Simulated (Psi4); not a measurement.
# PBE0/def2-TZVPD (density fitting, core potential, sweep point 7) run of CH2ClI (chloroiodomethane)

What is the vertical ionisation energy of CH2ClI (chloroiodomethane) at PBE0/def2-TZVPD (density fitting, core potential, sweep point 7)? 

The results are computed with Psi4 1.11.

4 further runs of the same task are left out: 4 set aside as unsound or not needed.

**What is known from experiment.**

Chloroiodomethane has been studied in the gas phase by photoionisation. Mass-analysed threshold ionisation in earlier work gave an adiabatic ionisation energy of 9.7506 ± 0.0006 eV [1]. The onset of the parent-ion yield, measured with synchrotron radiation on an effusive beam at 298 K, is 9.71 ± 0.01 eV [1]. The source regards the two as consistent [1], though they differ by 0.04 eV, more than the stated uncertainties. The electron is removed from the iodine nonbonding orbitals, leaving the cation in its ground state [1].

Photoionisation efficiency curves from the same beam experiment gave appearance energies for the fragment ions. Loss of iodine, forming CH₂Cl⁺, begins at 10.79 ± 0.01 eV, and loss of chlorine, forming CH₂I⁺, at 11.66 ± 0.03 eV [1]. The source attributes the former to direct breaking of the C–I bond [1]. Spin–orbit coupling in the free iodine atom lowers this threshold by roughly 0.3 eV relative to a calculation that omits it.

I⁺ appears at 13.15 ± 0.19 eV and ICl⁺ at 15.01 ± 0.02 eV [1]. Both lie above the adiabatic thresholds calculated for barrierless dissociation, ICl⁺ by much the more [1], and they are upper limits to the reaction energies.

For the electronic ground state, earlier experimental work gave a C–Cl length of 1.774 Å, a C–I length of 2.137 Å and a Cl–C–I angle of 112.5° [1].

Sources

[1] "VUV Photofragmentation of Chloroiodomethane: The Iso-CH2I–Cl and Iso-CH2Cl–I Radical Cation Formation" (2020, doi:10.1021/acs.jpca.0c05754)

This is context; the session makes no direct comparison.

## 1. The structure to begin with

CH2ClI: 5 atoms, total charge 0, spin state singlet. As SMILES, `ClCI`. The coordinates come from a PBE0-D4/def2-TZVP relaxation.

Bond lengths: Cl1–C2 1.754 Å, C2–I3 2.135 Å, C2–H4 1.085 Å, C2–H5 1.085 Å. Angles: Cl1–C2–I3 113.9°, Cl1–C2–H4 109.1°, Cl1–C2–H5 109.1°, I3–C2–H4 106.6°, I3–C2–H5 106.6°, H4–C2–H5 111.6°.

## 2. A single-point energy at PBE0/def2-TZVPD (density fitting, core potential, sweep point 7)

The input, ch2cli.in:

```
memory 1.6 GB

molecule m {
  0 1
  Cl    -2.80068750     0.36615333     1.64037676
  C     -0.11457409     0.19301663    -0.29307762
  I      2.93638873    -1.89048202     1.32823180
  H      0.58727019     2.08822296    -0.63462672
  H     -0.60835953    -0.75691090    -2.04090421
  units bohr
  symmetry c1
}

set {
  puream               true
  scf_type             df
  dft_radial_points    150
  dft_spherical_points 974
}

result, w = energy("pbe0/def2-TZVPD", return_wfn=True)
```

Launch:

```console
psi4 ch2cli.in ch2cli.out -n 1
```

ch2cli.out:

```text
[...]
    !!!  WARNING: ECP capability is in beta. Please check occupations closely.  !!!
[...]
  Running in c1 symmetry.
[...]
  Nuclear repulsion =  160.591349074183597
[...]
  Multiplicity = 1
[...]
  Nalpha       = 25
  Nbeta        = 25
[...]
    Number of basis functions: 160
[...]
   @DF-RKS iter   1:  -796.05192009472694   -1.22927e+00   8.52387e-03 DIIS/ADIIS
[...]
   @DF-RKS iter  10:  -797.05393084683851   -8.40060e-08   7.91096e-07 DIIS
[...]
    Orbital Energies [Eh]
    ---------------------
    Doubly Occupied:
       1A   -101.719878     2A    -10.335484     3A     -9.545474
       4A     -7.280053     5A     -7.271195     6A     -7.270802
       7A     -6.908535     8A     -4.923734     9A     -4.911741
      10A     -4.911362    11A     -1.950682    12A     -1.946810
      13A     -1.946480    14A     -1.936021    15A     -1.936020
      16A     -0.908059    17A     -0.757770    18A     -0.663168
      19A     -0.504239    20A     -0.468043    21A     -0.424295
      22A     -0.334302    23A     -0.325130    24A     -0.283106
      25A     -0.281610
[...]
  @DF-RKS Final Energy:  -797.05393084683851
   => Energetics <=
    Nuclear Repulsion Energy =            160.5913490741835972
    One-Electron Energy =               -1525.6822179796831733
    Two-Electron Energy =                 610.8444838118333564
    DFT Exchange-Correlation Energy =     -42.8075457531723202
    Empirical Dispersion Energy =           0.0000000000000000
    VV10 Nonlocal Energy =                  0.0000000000000000
    Total Energy =                       -797.0539308468385116
[...]
 Multipole Moments:
 ------------------------------------------------------------------------------------
     Multipole            Electronic (a.u.)      Nuclear  (a.u.)        Total (a.u.)
 ------------------------------------------------------------------------------------
 L = 1.  Multiply by 2.5417464519 to convert [e a0] to [Debye]
 Dipole X            :         52.6814918          -52.6038007            0.0776911
 Dipole Y            :        -24.7570053           24.9717911            0.2147858
 Dipole Z            :          5.2974222           -5.7980281           -0.5006059
 Magnitude           :                                                    0.5502500
[...]
```

It took 56 s on 1 thread of Intel Xeon at 2.70GHz, shared host; peak memory 1.2 GiB.

## 3. The doublet cation

The input, input.inp:

```
memory 1600 MB

molecule mol {
  1 2
  Cl    -2.80068750     0.36615333     1.64037676
  C     -0.11457409     0.19301663    -0.29307762
  I      2.93638873    -1.89048202     1.32823180
  H      0.58727019     2.08822296    -0.63462672
  H     -0.60835953    -0.75691090    -2.04090421
  units bohr
  symmetry c1
}

set {
  basis                def2-TZVPD
  reference            uks
  puream               true
  scf_type             df
  dft_radial_points    150
  dft_spherical_points 974
  maxiter              100
}

e = energy("pbe0")
```

Launch:

```console
psi4 input.inp input.out -n 1
```

input.out:

```text
[...]
    !!!  WARNING: ECP capability is in beta. Please check occupations closely.  !!!
[...]
  Running in c1 symmetry.
[...]
  Nuclear repulsion =  160.591349074183597
[...]
  Multiplicity = 2
[...]
  Nalpha       = 25
  Nbeta        = 24
[...]
    Number of basis functions: 160
[...]
   @DF-UKS iter   1:  -795.36329928805299   -5.40648e-01   9.30397e-03 DIIS/ADIIS
[...]
   @DF-UKS iter  11:  -796.69000331011580   -1.95631e-07   7.75956e-07 DIIS
[...]
   @S^2 Observed:                7.541786976E-01
[...]
    Orbital Energies [Eh]
    ---------------------
    Alpha Occupied:
       1A   -101.915329     2A    -10.555361     3A     -9.739659
       4A     -7.474725     5A     -7.465191     6A     -7.464961
       7A     -7.207178     8A     -5.223412     9A     -5.215209
      10A     -5.203653    11A     -2.251279    12A     -2.250293
      13A     -2.240232    14A     -2.234065    15A     -2.232290
      16A     -1.111730    17A     -1.018705    18A     -0.896698
      19A     -0.721458    20A     -0.671812    21A     -0.653615
      22A     -0.584097    23A     -0.548261    24A     -0.521254
      25A     -0.519460
    Alpha Virtual:
[...]
  @DF-UKS Final Energy:  -796.69000331011580
   => Energetics <=
    Nuclear Repulsion Energy =            160.5913490741835972
    One-Electron Energy =               -1513.4628089940206337
    Two-Electron Energy =                 598.7628684331259592
    DFT Exchange-Correlation Energy =     -42.5814118234047854
    Empirical Dispersion Energy =           0.0000000000000000
    VV10 Nonlocal Energy =                  0.0000000000000000
    Total Energy =                       -796.6900033101157987
[...]
 Multipole Moments:
 ------------------------------------------------------------------------------------
     Multipole            Electronic (a.u.)      Nuclear  (a.u.)        Total (a.u.)
 ------------------------------------------------------------------------------------
 L = 1.  Multiply by 2.5417464519 to convert [e a0] to [Debye]
 Dipole X            :         52.8023656          -52.6038007            0.1985649
 Dipole Y            :        -24.7426625           24.9717911            0.2291286
 Dipole Z            :          5.1618028           -5.7980281           -0.6362253
 Magnitude           :                                                    0.7047770
[...]
```

Wall time 90 s (1 thread of Intel Xeon at 2.70GHz, shared host); peak memory 1.2 GiB.

## 4. Outcome

Level: PBE0/def2-TZVPD (density fitting, core potential, sweep point 7).

| quantity | value |
| --- | --- |
| singlet CH2ClI: total energy | -797.05393 Eh |
| singlet CH2ClI: dipole moment | 1.40 D |
| singlet CH2ClI: HOMO energy | -7.66 eV |
| singlet CH2ClI: LUMO energy | -1.52 eV |
| singlet CH2ClI: HOMO–LUMO gap | 6.15 eV |
| doublet cation: total energy | -796.69000 Eh |
| doublet cation: HOMO energy (highest over α and β) | -14.03 eV |
| doublet cation: LUMO energy (lowest over α and β) | -12.10 eV |
| doublet cation: ⟨S²⟩ | 0.754 |
| vertical ionisation energy (to the doublet cation) | 9.903 eV |

What this shows: The vertical ionisation energy comes to 9.90 eV (228 kcal/mol). −ε(HOMO) before ionisation, 7.66 eV, is 2.24 eV below this ionisation energy.
